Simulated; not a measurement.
**C3H11AlSi: reading failed and doubtful runs**

Aim: try 4 inputs for C3H11AlSi as typed, read how each ends, and find what has to change.

Program: an electronic-structure code, Gaussian basis. Level of theory: the settings change from run to run. These are calculated values, not measurements.

### 1 The molecule

The structure was relaxed beforehand with PBE0-D4 in a triple-zeta def2 set.

SMILES `C[Si](C)(C)[AlH2]`, 16 atoms, charge 0, spin multiplicity 1.

Atoms are counted from 1 here; the program's logs count them from 0.

Bond lengths: C1–Si2 1.887 Å, C1–H6 1.095 Å, C1–H7 1.093 Å, C1–H8 1.093 Å, Si2–C3 1.887 Å, Si2–C4 1.884 Å, Si2–Al5 2.470 Å, C3–H9 1.093 Å, C3–H10 1.093 Å, C3–H11 1.095 Å, C4–H12 1.093 Å, C4–H13 1.095 Å, C4–H14 1.093 Å, Al5–H15 1.597 Å, Al5–H16 1.596 Å. Angles: Si2–C1–H6 110.1°, Si2–C1–H7 111.8°, Si2–C1–H8 111.5°, H6–C1–H7 107.7°, H6–C1–H8 107.8°, H7–C1–H8 107.9°, C1–Si2–C3 108.0°, C1–Si2–C4 108.5°, C1–Si2–Al5 110.0°, C3–Si2–C4 108.5°, C3–Si2–Al5 109.9°, C4–Si2–Al5 111.9°, Si2–C3–H9 111.8°, Si2–C3–H10 111.5°, Si2–C3–H11 110.1°, H9–C3–H10 107.9°, H9–C3–H11 107.7°, H10–C3–H11 107.8° and more.

Coordinates:

```
C    -0.6789    0.6207   -1.6312
Si   -0.0108   -0.0177    0.0141
C     1.6883    0.7554    0.2912
C     0.1945   -1.8860   -0.1073
Al   -1.5345    0.6233    1.8499
H     0.0144    0.3714   -2.4409
H    -1.6473    0.1763   -1.8751
H    -0.8021    1.7065   -1.6186
H     2.1532    0.3929    1.2116
H     1.6269    1.8448    0.3531
H     2.3557    0.5040   -0.5395
H    -0.7612   -2.3811   -0.2971
H     0.8748   -2.1449   -0.9248
H     0.6052   -2.3032    0.8156
H    -1.8734    2.1582    2.1299
H    -2.2276   -0.4435    2.8136
```

### 2 Try 1

File in.yaml:

```yaml
crystal:
  periodic: [false, false, false]
  atoms:
    - {symbol: C, position_ang: [-0.678940, 0.620703, -1.631209]}
    - {symbol: Si, position_ang: [-0.010831, -0.017687, 0.014073]}
    - {symbol: C, position_ang: [1.688276, 0.755404, 0.291160]}
    - {symbol: C, position_ang: [0.194480, -1.886032, -0.107339]}
    - {symbol: Al, position_ang: [-1.534491, 0.623336, 1.849905]}
    - {symbol: H, position_ang: [0.014392, 0.371358, -2.440918]}
    - {symbol: H, position_ang: [-1.647311, 0.176338, -1.875137]}
    - {symbol: H, position_ang: [-0.802111, 1.706532, -1.618595]}
    - {symbol: H, position_ang: [2.153217, 0.392917, 1.211566]}
    - {symbol: H, position_ang: [1.626928, 1.844797, 0.353060]}
    - {symbol: H, position_ang: [2.355658, 0.504032, -0.539455]}
    - {symbol: H, position_ang: [-0.761207, -2.381090, -0.297124]}
    - {symbol: H, position_ang: [0.874832, -2.144925, -0.924799]}
    - {symbol: H, position_ang: [0.605166, -2.303198, 0.815554]}
    - {symbol: H, position_ang: [-1.873430, 2.158166, 2.129901]}
    - {symbol: H, position_ang: [-2.227627, -0.443450, 2.813560]}
basis:
  gaussian: {orbitals: aug-cc-pVTZ, nuclear_model: gaussian}
hamiltonian: {xc: {name: r2SCANh}}
accuracy: high
scf: {lower_state_search: light}
output: {forces: true}
```

The run is started by

```sh
> dft run in.yaml --threads 4 --pin off --events-out ev --progress --plain --max-ram 11315MiB
```

Log:

```text
Functional definition: r2SCANh
  name "r2SCANh"
  cite "Bursch, Neugebauer, Ehlert & Grimme, J. Chem. Phys. 156, 134105 (2022) doi:10.1063/5.0086040"
  cite "Furness, Kaplan, Ning, Perdew & Sun, J. Phys. Chem. Lett. 11, 8208 (2020) doi:10.1021/acs.jpclett.0c02405"
  cite "Furness, Kaplan, Ning, Perdew & Sun, J. Phys. Chem. Lett. 11, 9248 (2020) doi:10.1021/acs.jpclett.0c03077"
  parent r2scan
  parameter a = 0.1
  parameter k0 = 0.174
  parameter k1 = 0.065
  parameter a1 = 4.9479
  exchange = (1 - a)*r2scan_x(k0 = k0, k1 = k1, a1 = a1) + a*exact_x
  correlation = r2scan_c
Error: with its integrals the run needs 11.43 GiB of memory, and 11.04 GiB are given
refused for memory
```

Wall time 0.35 s (4 threads of Arm Neoverse V2, shared host).

**Diagnosis.** The run ended at the input check. It says: «with its integrals the run needs 11.43 GiB of memory, and 11.04 GiB are given» The run needs more memory than it was given. It asks for 11.43 GiB, and 11.04 GiB are there. What to do: raise the memory limit.

### 3 Try 2

File in.yaml:

```yaml
crystal:
  periodic: [false, false, false]
  atoms:
    - {symbol: C, position_ang: [-0.678940, 0.620703, -1.631209]}
    - {symbol: Si, position_ang: [-0.010831, -0.017687, 0.014073]}
    - {symbol: C, position_ang: [1.688276, 0.755404, 0.291160]}
    - {symbol: C, position_ang: [0.194480, -1.886032, -0.107339]}
    - {symbol: Al, position_ang: [-1.534491, 0.623336, 1.849905]}
    - {symbol: H, position_ang: [0.014392, 0.371358, -2.440918]}
    - {symbol: H, position_ang: [-1.647311, 0.176338, -1.875137]}
    - {symbol: H, position_ang: [-0.802111, 1.706532, -1.618595]}
    - {symbol: H, position_ang: [2.153217, 0.392917, 1.211566]}
    - {symbol: H, position_ang: [1.626928, 1.844797, 0.353060]}
    - {symbol: H, position_ang: [2.355658, 0.504032, -0.539455]}
    - {symbol: H, position_ang: [-0.761207, -2.381090, -0.297124]}
    - {symbol: H, position_ang: [0.874832, -2.144925, -0.924799]}
    - {symbol: H, position_ang: [0.605166, -2.303198, 0.815554]}
    - {symbol: H, position_ang: [-1.873430, 2.158166, 2.129901]}
    - {symbol: H, position_ang: [-2.227627, -0.443450, 2.813560]}
basis:
  gaussian: {orbitals: def2-SVP, final_grid: {core_spheres: 5, valence_spheres: 4, degree: 11}}
hamiltonian: {xc: {name: HF}}
correlation: {method: mp2, frozen_orbitals: {C: 9}}
accuracy: high
scf: {lower_state_search: off}
```

The command is unchanged.

Log:

```text
Functional definition: HF
  name "HF"
  cite "Fock, Z. Phys. 61, 126 (1930) doi:10.1007/BF01340294"
  parent pbe
  exchange = exact_x
  correlation = 0
these checks for a lower state are left out or cut short: stability, starts, cluster_reference, orbital_swaps, neighbouring_geometries, increment
Error: "frozen_orbitals" has no count for Si
```

Run time: 0.05 s. Hardware: 4 threads of Arm Neoverse V2, shared host.

Diagnosis: The program refused the input. Frozen orbitals are typed for one element alone, and the program wants a count for each. Cure: leave frozen_orbitals out, or give every element a count that its core really has.

### 4 Try 3

File in.yaml:

```yaml
crystal:
  periodic: [false, false, false]
  atoms:
    - {symbol: C, position_ang: [-0.678940, 0.620703, -1.631209]}
    - {symbol: Si, position_ang: [-0.010831, -0.017687, 0.014073]}
    - {symbol: C, position_ang: [1.688276, 0.755404, 0.291160]}
    - {symbol: C, position_ang: [0.194480, -1.886032, -0.107339]}
    - {symbol: Al, position_ang: [-1.534491, 0.623336, 1.849905]}
    - {symbol: H, position_ang: [0.014392, 0.371358, -2.440918]}
    - {symbol: H, position_ang: [-1.647311, 0.176338, -1.875137]}
    - {symbol: H, position_ang: [-0.802111, 1.706532, -1.618595]}
    - {symbol: H, position_ang: [2.153217, 0.392917, 1.211566]}
    - {symbol: H, position_ang: [1.626928, 1.844797, 0.353060]}
    - {symbol: H, position_ang: [2.355658, 0.504032, -0.539455]}
    - {symbol: H, position_ang: [-0.761207, -2.381090, -0.297124]}
    - {symbol: H, position_ang: [0.874832, -2.144925, -0.924799]}
    - {symbol: H, position_ang: [0.605166, -2.303198, 0.815554]}
    - {symbol: H, position_ang: [-1.873430, 2.158166, 2.129901]}
    - {symbol: H, position_ang: [-2.227627, -0.443450, 2.813560]}
basis:
  gaussian: {orbitals: 6-31G, final_grid: {core_spheres: 8, valence_spheres: 7, degree: 23}}
hamiltonian: {xc: {name: HF}}
correlation: {method: mp2, frozen_orbitals: {C: 0}}
accuracy: high
```

Same command.

Log:

```text
Functional definition: HF
  name "HF"
  cite "Fock, Z. Phys. 61, 126 (1930) doi:10.1007/BF01340294"
  parent pbe
  exchange = exact_x
  correlation = 0
Error: "frozen_orbitals" has no count for Si
```

Wall time 0.05 s (4 threads of Arm Neoverse V2, shared host).

What is wrong: The program refused the input. Frozen orbitals are typed for one element alone, and the program wants a count for each. Cure: leave frozen_orbitals out, or give every element a count that its core really has.

### 5 Try 4

File in.yaml:

```yaml
crystal:
  periodic: [false, false, false]
  atoms:
    - {symbol: C, position_ang: [-0.475258, 0.372422, -1.141846]}
    - {symbol: Si, position_ang: [-0.006499, -0.012381, 0.008444]}
    - {symbol: C, position_ang: [1.012966, 0.528783, 0.203812]}
    - {symbol: C, position_ang: [0.116688, -1.131619, -0.064403]}
    - {symbol: Al, position_ang: [-1.074144, 0.374001, 1.109943]}
    - {symbol: H, position_ang: [0.008635, 0.222815, -1.464551]}
    - {symbol: H, position_ang: [-1.153118, 0.105803, -1.125082]}
    - {symbol: H, position_ang: [-0.481267, 1.194572, -1.133017]}
    - {symbol: H, position_ang: [1.291930, 0.275042, 0.726939]}
    - {symbol: H, position_ang: [1.138849, 1.106878, 0.247142]}
    - {symbol: H, position_ang: [1.413395, 0.352822, -0.377619]}
    - {symbol: H, position_ang: [-0.532845, -1.666763, -0.207987]}
    - {symbol: H, position_ang: [0.612383, -1.501447, -0.554879]}
    - {symbol: H, position_ang: [0.363100, -1.612239, 0.570888]}
    - {symbol: H, position_ang: [-1.124058, 1.294899, 1.490931]}
    - {symbol: H, position_ang: [-1.559339, -0.310415, 1.688136]}
basis:
  gaussian: {orbitals: "6-31G*"}
magnetization: {spin_polarized: true, initial_magnetization: 2}
hamiltonian: {xc: {name: r2SCAN50}, pseudopotentials: {relativity: scalar}}
```

Same command.

Log, cut to the lines that bear on the results:

```text
Functional definition: r2SCAN50
  name "r2SCAN50"
  cite "Bursch, Neugebauer, Ehlert & Grimme, J. Chem. Phys. 156, 134105 (2022) doi:10.1063/5.0086040"
  cite "Furness, Kaplan, Ning, Perdew & Sun, J. Phys. Chem. Lett. 11, 8208 (2020) doi:10.1021/acs.jpclett.0c02405"
  cite "Furness, Kaplan, Ning, Perdew & Sun, J. Phys. Chem. Lett. 11, 9248 (2020) doi:10.1021/acs.jpclett.0c03077"
  parent r2scan
[...]
1108 factors; integrals over basis functions are off by at most 2.3e-4 eV
[...]
mean field -17662.46055024 eV, -649.0834531757 hartree, gradient 6.5e-5 eV, S^2 2.005994; 0 other end points of the search recorded, 0 dependent functions left out
reference -17662.46056078 eV, -649.0834535628 hartree; 29, 27 occupied and 76, 78 virtual orbitals, 1108 factors
Total energy: -17662.46056078 eV, -649.0834535628 hartree
Relativity: scalar
```

It took 6.5 s on 4 threads of Arm Neoverse V2, shared host; peak memory 0.42 GiB.

What is wrong: It ended without an error, which proves nothing about the input. The geometry is squeezed well below its size. The shortest distance is 0.59 Å (C3–H10), against 1.09 Å in the relaxed molecule. It also asks for charge 0 and multiplicity 3, another species or state than the molecule above. Its energy is no property of the relaxed molecule. Fix: use the relaxed coordinates, and set charge and spin to those of the species named.

### 6 How the tries ended

| try | level | ended | cause | time |
| --- | --- | --- | --- | --- |
| 1 | r2SCANh/aug-cc-pVTZ | refused | the run needs more memory than it was given | 0.35 s |
| 2 | MP2/def2-SVP | refused | frozen orbitals are typed for one element alone, and the program wants a count for each | 0.05 s |
| 3 | MP2/6-31G | refused | frozen orbitals are typed for one element alone, and the program wants a count for each | 0.05 s |
| 4 | r2SCAN50/6-31G* | converged | the geometry is squeezed well below its size | 6.5 s |

**Reading.** 3 refused, 1 converged. A refusal costs next to no computing time. The dangerous case is the input that converges on a wrong geometry, charge, spin, basis or grid: often only a look at the input shows it.
